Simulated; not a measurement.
# BP: a line through an energy map, part 2 of 2

One line of a two-coordinate grid on BP (P6_3mc, No. 186; 4 atoms in the cell): strain +e along z and -e/2 along x and y is varied, at amplitude of mode 4 (215 cm⁻¹) = 0.000 Å.

DFT PBE, scalar-relativistic, plane waves, PAW.

## (6) Point (0.000 Å, 2.33 %)

The input, input.yaml:

```yaml
crystal:
  lattice:
    - [3.1624815703, 0.0, 0.0]
    - [-1.5812407851, 2.7387893789, 0.0]
    - [0.0, 0.0, 5.429187525]
  atoms:
    - { symbol: B, position: [0.6666666667, 0.3333333333, 0.5003782292] }
    - { symbol: B, position: [0.3333333333, 0.6666666667, 0.0003782292] }
    - { symbol: P, position: [0.6666666667, 0.3333333333, 0.8746217708] }
    - { symbol: P, position: [0.3333333333, 0.6666666667, 0.3746217708] }
basis:
  ecutwfc: 520.0
kpoints:
  mp_grid: { grid: [12, 12, 6] }
hamiltonian:
  xc: pbe
  pseudopotentials: { kind: paw }
scf:
  occupations: { method: gaussian, width: 0.05 }
output:
  forces: true
  stress: true
  eigenvalues: true
```

Launch:

```console
$ dft run input.yaml --threads 1 --pin off --max-ram 2048MiB --backend cpu --events-out ev --progress --plain --runs-dir out
```

The program printed:

```text
Warning: RAYON_NUM_THREADS=1 ignored (pool sized by the plan → 1); use --threads N
Engine: dft, aarch64-unknown-linux-gnu
Pseudopotentials: kind: paw
Pseudopotential: B, paw, valence charge 3, recommended cutoff 420 eV (normal), B.paw
Pseudopotential: P, paw, valence charge 5, recommended cutoff 420 eV (normal), P.paw
Functional definition: PBE
  parameter kappa = 0.804
  parameter beta = 0.06672455060314922
  exchange = pbe_x(kappa = kappa, mu = beta*pi^2/3)
  correlation = pbe_c(beta = beta)
Crystal: 4 atoms, lattice volume = 47.024 Å³
Basis set: ecut = 520 eV, 1275 PW (Γ), exchange–correlation on 48×48×90 points (8 copies of the dense FFT grid, shifted against one another)
Bands: 12, of which v1, the nominal top of the filled ones, is band 8 counted from 1 (7 counted from 0)
Symmetry: 12 space group operations
Space group: P63mc (ITA 186), of the structure as read, at distance tolerance 3.6e-5 Å
k-points: 76 of 864 (time reversal used)
Non-local potential: B, projectors of the file, l = 0: 2, l = 1: 2, l = 2: 1
Non-local potential: P, projectors of the file, l = 0: 2, l = 1: 2, l = 2: 2
PAW form: soft (Blöchl's): semilocal exchange-correlation on the pseudo side does not see the compensation charge
PAW one-centre angular grid: B, 110 points (default); XC on 64 Gauss nodes
PAW one-centre angular grid: P, 110 points (default); XC on 64 Gauss nodes
Initial density: superposition of atomic densities (neutral atoms: chi_scale 0, normalization atom), corrected by the library's trained network
Initial wavefunctions: pseudopotential atomic-orbital guess
Functional: x = pbe(κ = 0.804, μ = 0.2195149727645171), c = pbe(β = 0.06672455060314922)
SCF iter   1: F=—  HF=-1824.801660 eV  |F-HF|=—  |Δ(HF+E_count)|=         —  Δρ=1.74e-3  dr2=9.01e-4  ethr=1.77e-3  ⟨swp⟩=6.1  Hψ=6651  notcnv=0
preconditioner: auto → none  [insulator: Δε(μ)=1.045 eV  Ē_g=10.673 eV  σ=0.050 eV  W_gap=1.00  n_scr=2 (ndim 8)  ℏωp=21.7 eV  f_vac=0.000  D(μ)=0.00/eV (n_scr^D=0)  ε∞_Penn≈5.1]
SCF iter   2: F=—  HF=-1824.802263 eV  |F-HF|=—  |Δ(HF+E_count)|=   6.03e-4  Δρ=7.85e-4  dr2=1.73e-4  ethr=5.63e-6  ⟨swp⟩=2.2  Hψ=2158  notcnv=0
SCF iter   3: F=—  HF=-1824.802317 eV  |F-HF|=—  |Δ(HF+E_count)|=   5.38e-5  Δρ=3.17e-4  dr2=2.36e-5  ethr=1.08e-6  ⟨swp⟩=2.4  Hψ=1440  notcnv=0
SCF iter   4: F=—  HF=-1824.802341 eV  |F-HF|=—  |Δ(HF+E_count)|=   2.41e-5  Δρ=7.33e-5  dr2=1.60e-6  ethr=1.48e-7  ⟨swp⟩=2.1  Hψ=1510  notcnv=0
iter 5 did not close the SCF: its close was put off for the readings that it lacked (scf_convergence_deferred on its scf_iter line)
SCF iter   5: F=-1824.802342 eV  HF=-1824.802342 eV  |F-HF|=4.77e-9  |Δ(HF+E_count)|=   1.30e-6  Δρ=5.77e-6  dr2=1.30e-8  ethr=9.99e-9  ⟨swp⟩=2.1  Hψ=1432  notcnv=0
SCF iter   6: F=-1824.802342 eV  HF=-1824.802342 eV  |F-HF|=2.24e-10  |Δ(HF+E_count)|=   1.07e-8  Δρ=8.43e-7  dr2=2.30e-10  ethr=8.11e-11  ⟨swp⟩=3.2  Hψ=4486  notcnv=0
SCF 1 converged in 6 iterations: F = -1824.802342 eV  dr2 = 2.30e-10
SCF converged after 6 iterations
Free energy (F): -1824.802342 eV
Harris-Foulkes:  -1824.802342 eV  (|F-HF|=2.24e-10)
Internal energy: -1824.802342 eV  (E = F + TS)
E sigma→0 (E₀):  -1824.802342 eV
Fermi energy:    9.999064 eV
--- Per-component energies (eV) ---
  E_band       = 43.331489
  E_kinetic    = 242.795589
  E_local      = -138.177559  (includes V_loc(G=0)·N_el)
  E_nonlocal   = 90.002199
  E_hartree    = 34.946526
  E_xc         = -189.498948
  E_vxc        = -200.781553  (∫ρ·V_xc dr)
  E_paw        = -1295.905983  (= ΣΔE_a)
  E_vpaw       = -20.400189  (= ΣTr[D̂ρ^β])
  E_aug_tail   = -0.000002  (compensation charges beyond the density's cutoff)
  E_ewald      = -568.964165
  E_smearing   = -0.000000  (= −TS)
  E_closure    = 0.000000  (closes the sum)
  Σ components = -1824.802342   (vs F -1824.802342, Δ=0.00e0)
--- Forces (eV/Å), atoms counted from 1 ---
  atom   1  B      0.00000000    -0.00000000     0.20706682
  atom   2  B     -0.00000000     0.00000000     0.20706682
  atom   3  P     -0.00000000    -0.00000000    -0.20706178
  atom   4  P      0.00000000     0.00000000    -0.20706178
  max |Σ_I F_I| component: 1.01e-5 eV/Å
--- Stress (GPa, compression-positive) ---
        5.304725      -0.000000      -0.000000
       -0.000000       5.304725       0.000000
       -0.000000       0.000000      -9.733858
  P = ⅓ Tr σ = 0.2919 GPa (2.919 kbar)
--- Band table (eV; the first three rows and the last of 76) ---
  k-point 0: bands = ["-6.2438", "-3.3324", "0.2026", "7.6156", "7.6156", "8.9653", "9.4736", "9.4736", "11.9906", "12.4886", "12.4886", "13.1574"]
  k-point 1: bands = ["-6.1291", "-3.7410", "0.8301", "7.7042", "7.7042", "7.8864", "9.2808", "9.2808", "12.6809", "12.6809", "12.6880", "13.2080"]
  k-point 2: bands = ["-5.7886", "-4.5126", "2.2512", "5.9789", "7.9618", "7.9618", "8.8412", "8.8412", "13.1530", "13.1530", "13.3390", "13.3610"]
  k-point 75: bands = ["-1.5369", "-1.5369", "0.8307", "0.8307", "3.0086", "3.0086", "6.5219", "6.5219", "12.3318", "12.3318", "14.0817", "14.0817"]
```

It took 11 s on 1 thread of Arm Neoverse N1, shared host; peak memory 0.35 GiB.

Energy on the map's scale: 0.05 eV.

## (7) Grid point (0.000 Å, 4.67 %)

Changes to input.yaml since step 6:

```diff
@@ -2,5 +2,5 @@
   lattice:
-    - [3.1624815703, 0.0, 0.0]
-    - [-1.5812407851, 2.7387893789, 0.0]
-    - [0.0, 0.0, 5.429187525]
+    - [3.1250443928, 0.0, 0.0]
+    - [-1.5625221964, 2.7063678321, 0.0]
+    - [0.0, 0.0, 5.5533378114]
   atoms:
```

Launch:

```console
$ dft run input.yaml --threads 1 --pin off --max-ram 2048MiB --backend cpu --events-out ev --progress --plain --runs-dir out
```

The program printed:

```text
[... 32 lines left out ...]
SCF 1 converged in 6 iterations: F = -1824.653171 eV  dr2 = 3.91e-10
SCF converged after 6 iterations
Free energy (F): -1824.653171 eV
Harris-Foulkes:  -1824.653171 eV  (|F-HF|=4.98e-10)
Internal energy: -1824.653171 eV  (E = F + TS)
E sigma→0 (E₀):  -1824.653171 eV
Fermi energy:    10.010514 eV
--- Per-component energies (eV) ---
  E_band       = 43.487870
  E_kinetic    = 243.154231
  E_local      = -138.948684  (includes V_loc(G=0)·N_el)
  E_nonlocal   = 90.123932
  E_hartree    = 35.229247
  E_xc         = -189.571659
  E_vxc        = -200.873136  (∫ρ·V_xc dr)
  E_paw        = -1295.936081  (= ΣΔE_a)
  E_vpaw       = -20.426950  (= ΣTr[D̂ρ^β])
  E_aug_tail   = -0.000002  (compensation charges beyond the density's cutoff)
  E_ewald      = -568.704155
  E_smearing   = -0.000000  (= −TS)
  E_closure    = 0.000000  (closes the sum)
  Σ components = -1824.653171   (vs F -1824.653171, Δ=0.00e0)
--- Forces (eV/Å), atoms counted from 1 ---
  atom   1  B      0.00000000    -0.00000000     0.33507247
  atom   2  B      0.00000000     0.00000000     0.33507247
  atom   3  P     -0.00000000    -0.00000000    -0.33506411
  atom   4  P     -0.00000000     0.00000000    -0.33506411
  max |Σ_I F_I| component: 1.67e-5 eV/Å
--- Stress (GPa, compression-positive) ---
       10.918555       0.000000      -0.000000
        0.000000      10.918555       0.000000
       -0.000000       0.000000     -17.997712
  P = ⅓ Tr σ = 1.2798 GPa (12.798 kbar)
--- Band table (eV; the first three rows and the last of 76) ---
  k-point 0: bands = ["-6.2545", "-3.6170", "0.2343", "7.8732", "7.8732", "8.8550", "9.5084", "9.5084", "11.3203", "12.7781", "12.7781", "13.7025"]
  k-point 1: bands = ["-6.1469", "-3.9635", "0.7936", "7.6454", "7.9536", "7.9536", "9.3472", "9.3472", "12.2991", "12.9472", "12.9472", "13.7356"]
  k-point 2: bands = ["-5.8284", "-4.6507", "2.1137", "5.7131", "8.1866", "8.1866", "8.9688", "8.9688", "13.3740", "13.3740", "13.3833", "13.8050"]
  k-point 75: bands = ["-1.4302", "-1.4302", "0.8628", "0.8628", "2.9609", "2.9609", "6.4340", "6.4340", "12.0962", "12.0962", "13.8297", "13.8297"]
```

Wall time 11 s (1 thread of Arm Neoverse N1, shared host); peak memory 0.35 GiB.

That is 0.20 eV from the zero.

## (8) Point (0.000 Å, 7.00 %)

Changes to input.yaml since step 7:

```diff
@@ -2,5 +2,5 @@
   lattice:
-    - [3.1250443928, 0.0, 0.0]
-    - [-1.5625221964, 2.7063678321, 0.0]
-    - [0.0, 0.0, 5.5533378114]
+    - [3.0877672032, 0.0, 0.0]
+    - [-1.5438836016, 2.674084839, 0.0]
+    - [0.0, 0.0, 5.6769575411]
   atoms:
```

Launch:

```console
$ dft run input.yaml --threads 1 --pin off --max-ram 2048MiB --backend cpu --events-out ev --progress --plain --runs-dir out
```

The program printed:

```text
[... 32 lines left out ...]
SCF 1 converged in 6 iterations: F = -1824.416951 eV  dr2 = 1.58e-9
SCF converged after 6 iterations
Free energy (F): -1824.416951 eV
Harris-Foulkes:  -1824.416951 eV  (|F-HF|=1.88e-9)
Internal energy: -1824.416951 eV  (E = F + TS)
E sigma→0 (E₀):  -1824.416951 eV
Fermi energy:    10.042791 eV
--- Per-component energies (eV) ---
  E_band       = 43.785360
  E_kinetic    = 243.764199
  E_local      = -140.349308  (includes V_loc(G=0)·N_el)
  E_nonlocal   = 90.311230
  E_hartree    = 35.782430
  E_xc         = -189.701402
  E_vxc        = -201.037165  (∫ρ·V_xc dr)
  E_paw        = -1295.982927  (= ΣΔE_a)
  E_vpaw       = -20.468381  (= ΣTr[D̂ρ^β])
  E_aug_tail   = -0.000002  (compensation charges beyond the density's cutoff)
  E_ewald      = -568.241171
  E_smearing   = -0.000000  (= −TS)
  E_closure    = 0.000000  (closes the sum)
  Σ components = -1824.416951   (vs F -1824.416951, Δ=0.00e0)
--- Forces (eV/Å), atoms counted from 1 ---
  atom   1  B      0.00000000     0.00000000     0.39791971
  atom   2  B     -0.00000000    -0.00000000     0.39791971
  atom   3  P     -0.00000000     0.00000000    -0.39790710
  atom   4  P      0.00000000     0.00000000    -0.39790710
  max |Σ_I F_I| component: 2.52e-5 eV/Å
--- Stress (GPa, compression-positive) ---
       16.791966       0.000000       0.000000
       -0.000000      16.791966       0.000000
        0.000000       0.000000     -24.930793
  P = ⅓ Tr σ = 2.8844 GPa (28.844 kbar)
--- Band table (eV; the first three rows and the last of 76) ---
  k-point 0: bands = ["-6.2709", "-3.8853", "0.2682", "8.1389", "8.1389", "8.7184", "9.5745", "9.5745", "10.6789", "13.0776", "13.0776", "14.2519"]
  k-point 1: bands = ["-6.1703", "-4.1801", "0.7695", "7.3865", "8.2116", "8.2116", "9.4392", "9.4392", "11.8919", "13.2267", "13.2267", "14.2642"]
  k-point 2: bands = ["-5.8732", "-4.7900", "1.9946", "5.4548", "8.4214", "8.4214", "9.1142", "9.1142", "13.3178", "13.6112", "13.6112", "14.2581"]
  k-point 75: bands = ["-1.3210", "-1.3210", "0.8961", "0.8961", "2.9174", "2.9174", "6.3782", "6.3782", "11.8945", "11.8945", "13.6058", "13.6058"]
```

Wall time 11 s (1 thread of Arm Neoverse N1, shared host); peak memory 0.35 GiB.

That is 0.44 eV from the zero.

## (9) The line in numbers

The summary covers parts 1 to 2.

| strain +e along z and -e/2 along x and y (%) | step | energy (eV) | slope (eV per %) | pressure (GPa) | band gap on the k-mesh (eV) | largest force on an atom (eV/Å) |
| --- | --- | --- | --- | --- | --- | --- |
| −7.00 | 3 | 0.55 | −0.17 | 3.92 | 0.33 | 1.29 |
| −4.67 | 4 | 0.23 | −0.10 | 1.71 | 0.65 | 0.73 |
| −2.33 | 5 | 0.06 | −0.05 | 0.43 | 0.94 | 0.30 |
| 0.00 | – | 0.00 | 0.00 | −0.01 | 1.08 | 0.00 |
| 2.33 | 6 | 0.05 | 0.04 | 0.29 | 1.05 | 0.21 |
| 4.67 | 7 | 0.20 | 0.08 | 1.28 | 1.00 | 0.34 |
| 7.00 | 8 | 0.44 | 0.12 | 2.88 | 0.94 | 0.40 |

Energies count from the relaxed high-symmetry cell. Rows without a step come from runs not printed here or follow by symmetry. Slopes come from the forces (and the stress, where the cell changes), not from differences of energies.

In words: The lowest point of the line is at 0.00 %, 0.00 eV from the zero. Energies and slopes round the minimum, fitted together, put the minimum at 0.000 %, with a curvature of about 0.02 eV per %². The highest point computed, at −7.00 %, lies 0.55 eV above the lowest. This is one cut through a surface in two coordinates; it holds the lowest point sampled, which need not be a minimum.

These are semilocal Kohn-Sham gaps, which aren't the measured quantity. Such gaps usually fall short of the measured ones.
